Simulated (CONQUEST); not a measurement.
**SrMg in CONQUEST: convergence with smearing width**

Input of the first run (smearing width 0.4 eV); the others differ in this setting and in those tied to it:

The input Conquest_input:

```
IO.Title SrMg
IO.Coordinates coords.dat
IO.FractionalAtomicCoords T
IO.Iprint 2
IO.Iprint_init 1
General.NumberOfSpecies 2
General.PseudopotentialType hamann
AtomMove.TypeOfRun static
AtomMove.FullStress T
Grid.GridCutoff 120
DM.SolutionMethod diagon
Diag.MPMesh T
Diag.GammaCentred T
Diag.MPMeshX 7
Diag.MPMeshY 7
Diag.MPMeshZ 7
Diag.kT 0.01469973
minE.SCTolerance 1e-6
Diag.SmearingType 1
Diag.MPOrder 1
SC.MaxIters 100
IO.AtomChargeOutput T
%block ChemicalSpeciesLabel
1 87.620 Sr
2 24.310 Mg
%endblock
```

File coords.dat:

```
    7.3699318860     0.0000000000     0.0000000000
    0.0000000000     7.3699318860     0.0000000000
    0.0000000000     0.0000000000     7.3699318860
2
  0.5118860000   0.4723090000   0.4952900000 1 T T T
  0.0230710000   0.9939700000   0.0206250000 2 T T T
```

Potentials or basis: PseudoDojo NC LDA, DZP, grid cutoff 120 Ha.

Command:

```bash
$ OMP_NUM_THREADS=1 Conquest
```

The cell isn't the ideal one: atoms moved at random.

Hardware: 1 thread of Intel(R) Xeon(R) 6975P-C (Granite Rapids) (shared host).

Question: The values tried are 0.4 eV, 0.3 eV, 0.2 eV, 0.1 eV, 0.05 eV, 0.025 eV, 0.01 eV, 0.005 eV, loosest first. From which on does the largest force stay within 0.005 eV/Å of the tightest run that finished?

Answer: From 0.3 eV on.

```tsv
smearing width	energy less the tightest run (meV/atom)	pressure (GPa)	largest force (eV/Å)	SCF cycles	CPU time (s)	peak memory (GiB)
0.4 eV	-2.62	4.53	0.434	5	23	0.59
0.3 eV	-2.85	4.54	0.432	5	23	0.59
0.2 eV	-2.79	4.57	0.431	5	23	0.59
0.1 eV	-1.42	4.56	0.431	5	23	0.59
0.05 eV	-0.38	4.52	0.430	5	26	0.59
0.025 eV	-0.06	4.54	0.429	5	24	0.59
0.01 eV	-0.01	4.62	0.429	5	25	0.59
0.005 eV	0.00	4.61	0.428	6	30	0.59
```

Against the tightest run, the energy stays within 1 meV/atom from 0.05 eV on; the pressure stays within 0.1 GPa from 0.4 eV on. Narrower smearing needs a denser k mesh, so at a fixed mesh the narrowest width isn't the most accurate. The tightest run that finished is the yardstick and may itself not be fully converged.

Caveat, for the tightest run too: the basis of atomic orbitals isn't converged, which shifts pressures, moduli and gaps.
